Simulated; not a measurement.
# Te2Mo: a first look

Aim: a quick single point of Te2Mo as listed.

Program: an electronic-structure code. Level of theory: DFT PBEsol, scalar-relativistic, plane waves, PAW. These are calculated values, not measurements.

**What is known from experiment.**

Refinement of the X-ray pair distribution function of a ground, Te-flux-grown powder at 300 K gives a = 3.5186 Å and c = 13.9631 Å [11]. The smallest, indirect gap was measured in three ways on crystals grown by chemical vapour transport: 0.83 ± 0.05 eV from the threshold voltages of ionic-liquid-gated flakes at 270 K, 0.88 ± 0.05 eV from the extrapolated optical absorption edge at room temperature, and 0.96 ± 0.02 eV from tunnelling band onsets at 77 K [3]. The errors stand for band tails, the unknown energy of the phonon involved and sample-to-sample scatter, respectively [3]. Cooling widens the gap, which may explain part of the higher tunnelling value. Ellipsometry on exfoliated multilayers places the A exciton at 1.062 eV [10]; this is a bound state, so it lies below the direct quasiparticle gap. At 1550 nm the refractive index is about 4.84 in-plane and 3.3 out-of-plane [10], the latter being harder to determine by this technique. Photoemission from bulk-like flakes at 30–40 K gives a valence-band splitting at K of 252 meV, larger than in the monolayer and bilayer [8]. The splitting contains both spin-orbit and interlayer coupling, so a scalar-relativistic calculation is no match for it. The hole mass fitted at K along Γ–K is 1.56 m₀, about 2.5 times the value calculated in the same paper [8]; it depends on the fit range and should be used with caution.

Room-temperature Raman spectra of commercial crystals show E₂g² at 26.9, E₁g at 119.6 (edge plane only), A₁g at 173.3 and E₂g¹ at 234.0 cm⁻¹ with 632.8 nm excitation [1]. With 488 nm excitation, A₁g is at 174.47 cm⁻¹ and the high-frequency in-plane mode, there labelled E₂g², at 235.80 cm⁻¹ [2]; the two sets thus differ by 1–2 cm⁻¹. Bands at 143.3, 183.4, 201.7 and 207.4 cm⁻¹ are assigned to second-order processes at M [1] and are not zone-centre frequencies. The silent bulk modes B₂g (40.3 cm⁻¹), E₂u (117.2 cm⁻¹) and B₁u (168.9 cm⁻¹) are derived from a force-constant fit to N-layer Raman data [4]. The infrared-active E₁u mode appears at 235 cm⁻¹ in absorption spectra taken under pressure [5]. Resistivity indicates metallization at 15 GPa [6]. Muon spin rotation finds a local field that saturates at 200 mT at low temperature, read as long-range magnetic order below about 40 K [11]. A later study concludes that the host has no intrinsic magnetic order and that the signal comes from a magnetic muonium state [7]; on that reading the field does not describe the undisturbed crystal. In a few-layer film on sapphire with Te:Mo = 1.91, the Mo 3d₅/₂ and 3d₃/₂ binding energies are 227.8 and 230.9 eV, and those of Te 3d₅/₂ and 3d₃/₂ are 572.4 and 582.8 eV [9]. The separation of the two 3d₅/₂ levels, 344.7 eV [9], does not depend on the energy reference and is the safer quantity to compare.

Sources

[1] "Polarization analysis of first- and second-order Raman scattering from MoTe$_2$ single crystal" (2016, arXiv:1612.06218)
[2] "MBE growth of 2H-MoTe2 and 1T'-MoTe2 on 3D substrates" (2017, arXiv:1705.00651)
[3] "Surface transport and band gap structure of exfoliated 2H-MoTe$_2$ crystals" (2014, arXiv:1407.1219)
[4] "Unified description of the optical phonon modes in $N$-layer MoTe$_2$" (2015, arXiv:1509.02823)
[5] "Broadband infrared study of pressure-tunable Fano resonance and metallization transition in 2H-MoTe2" (2022, doi:10.1038/s41598-022-22089-0)
[6] "Superconductivity in Weyl Semimetal Candidate MoTe2" (2015, arXiv:1508.03502)
[7] "Hydrogen-impurity induced unconventional magnetism in semiconducting molybdenum ditelluride" (2022, arXiv:2206.03051)
[8] "Direct Measurement of the Electronic Structure and band gap nature of atomic-layer-thick 2H-MoTe2" (2020, arXiv:2001.05894)
[9] "Structural and Electrical Properties of MoTe$_2$ and MoSe$_2$ Grown by Molecular Beam Epitaxy" (2016, arXiv:1603.02656)
[10] "Optical Constants of Several Multilayer Transition Metal Dichalcogenides Measured by Spectroscopic Ellipsometry in the 300–1700 nm Range: High Index, Anisotropy, and Hyperbolicity" (2022, doi:10.1021/acsphotonics.2c00433)
[11] "Magnetism in Semiconducting Molybdenum Dichalcogenides" (2017, arXiv:1711.05392)

The runs below aren't set against these values.

## 1. Starting point

The structure is hexagonal, space group P6_3/mmc (No. 194). The conventional cell has a = 3.518 Å, b = 3.518 Å, c = 13.974 Å, α = 90.00°, β = 90.00°, γ = 120.00°. Te (site symmetry 3m) is surrounded by 3 Mo at 2.72 Å. Around Mo (site symmetry -6m2) lie 6 Te at 2.72 Å.

As a file:

```cif
data_structure
_symmetry_space_group_name_H-M 'P6_3/mmc'
_symmetry_Int_Tables_number 194
_cell_length_a 3.5182
_cell_length_b 3.5182
_cell_length_c 13.9736
_cell_angle_alpha 90.000
_cell_angle_beta 90.000
_cell_angle_gamma 120.000
_cell_volume 149.79
loop_
_atom_site_label
_atom_site_type_symbol
_atom_site_symmetry_multiplicity
_atom_site_Wyckoff_symbol
_atom_site_fract_x
_atom_site_fract_y
_atom_site_fract_z
_atom_site_occupancy
Te1 Te 4 f 0.33333 0.66667 0.62100 1
Mo1 Mo 2 c 0.33333 0.66667 0.25000 1
```

Source of the structure: the Crystallography Open Database.

## 2. Probe: one point at the start

input.yaml reads:

```yaml
crystal:
  lattice:
    - [3.5181997508, 0.0, 0.0]
    - [-1.7590998754, 3.0468503597, 0.0]
    - [0.0, 0.0, 13.9736]
  atoms:
    - { symbol: Te, position: [0.3333333333, 0.6666666667, 0.621] }
    - { symbol: Te, position: [0.6666666667, 0.3333333333, 0.121] }
    - { symbol: Te, position: [0.3333333333, 0.6666666667, 0.879] }
    - { symbol: Te, position: [0.6666666667, 0.3333333333, 0.379] }
    - { symbol: Mo, position: [0.3333333333, 0.6666666667, 0.25] }
    - { symbol: Mo, position: [0.6666666667, 0.3333333333, 0.75] }
basis:
  ecutwfc: 420
kpoints:
  mp_grid: { grid: [6, 6, 2] }
hamiltonian:
  xc: pbesol
scf:
  occupations: { method: gaussian, width: 0.1 }
output:
  forces: true
  stress: true
  eigenvalues: true
```

The run is started by

```console
$ dft run input.yaml --threads 4 --pin off --max-ram 5120MiB --backend cpu --events-out ev --progress --plain --runs-dir out
```

The program printed, shortened:

```text
Warning: RAYON_NUM_THREADS=4 ignored (pool sized by the plan → 4); use --threads N
[...]
Pseudopotentials: kind: paw
Pseudopotential: Te, paw, valence charge 16, recommended cutoff 420 eV (normal), Te.paw
Pseudopotential: Mo, paw, valence charge 14, recommended cutoff 420 eV (normal), Mo.paw
Functional definition: PBEsol
[...]
Crystal: 6 atoms, lattice volume = 149.789 Å³
Basis set: ecut = 420 eV, 2909 PW (Γ), exchange–correlation on 48×48×192 points (8 copies of the dense FFT grid, shifted against one another)
Bands: 56, of which v1, the nominal top of the filled ones, is band 46 counted from 1 (45 counted from 0)
Symmetry: 24 space group operations
Space group: P63/mmc (ITA 194), of the structure as read, at distance tolerance 5.3e-5 Å
k-points: 14 of 72
[...]
SCF iter   1: F=—  HF=-37402.706207 eV  |F-HF|=—  |Δ(HF+E_count)|=         —  Δρ=5.53e-3  dr2=4.10e-2  ethr=1.77e-3  ⟨swp⟩=7.1  Hψ=3028  notcnv=0
[...]
SCF iter   8: F=-37402.708341 eV  HF=-37402.708341 eV  |F-HF|=2.81e-9  |Δ(HF+E_count)|=   2.56e-8  Δρ=1.42e-6  dr2=4.35e-9  ethr=1.09e-10  ⟨swp⟩=5.9  Hψ=2626  notcnv=0
[...]
SCF converged after 8 iterations
Free energy (F): -37402.708341 eV
[...]
E sigma→0 (E₀):  -37402.708341 eV
Fermi energy:    12.721123 eV
[...]
--- Forces (eV/Å), atoms counted from 1 ---
  atom   1  Te     0.00000000     0.00000000     0.08608148
  atom   2  Te    -0.00000000    -0.00000000     0.08608148
  atom   3  Te    -0.00000000     0.00000000    -0.08608148
  atom   4  Te     0.00000000    -0.00000000    -0.08608148
  atom   5  Mo     0.00000000     0.00000000    -0.00000000
  atom   6  Mo     0.00000000    -0.00000000     0.00000000
[...]
--- Stress (GPa, compression-positive) ---
       -1.304309      -0.000000       0.000000
        0.000000      -1.304309       0.000000
        0.000000       0.000000      -0.708535
  P = ⅓ Tr σ = -1.1057 GPa (-11.057 kbar)
--- Band table (eV; the first three rows and the last of 14) ---
[...]
```

It took 1.6 s on 4 threads of an x86-64 CPU, shared host; peak memory 0.6 GiB.

## 3. What came out

| quantity | value |
| --- | --- |
| probe | converged |
| probe: pressure, largest force, gap | -1.1 GPa, 0.09 eV/Å, 0.80 eV |

**Reading.** Only the probe's values stand, at the starting geometry and on a coarse mesh. Spin-orbit coupling is left out, which matters for the bands of Te. Layers here are held mostly by dispersion, which this level lacks, so their spacing and the stiffness across them are unreliable there.

The gaps are Kohn-Sham values of a semilocal functional, not quasiparticle or optical gaps. Such gaps usually fall short of the measured ones; spin-orbit coupling, left out here, narrows gaps with Te, so the two errors partly cancel.
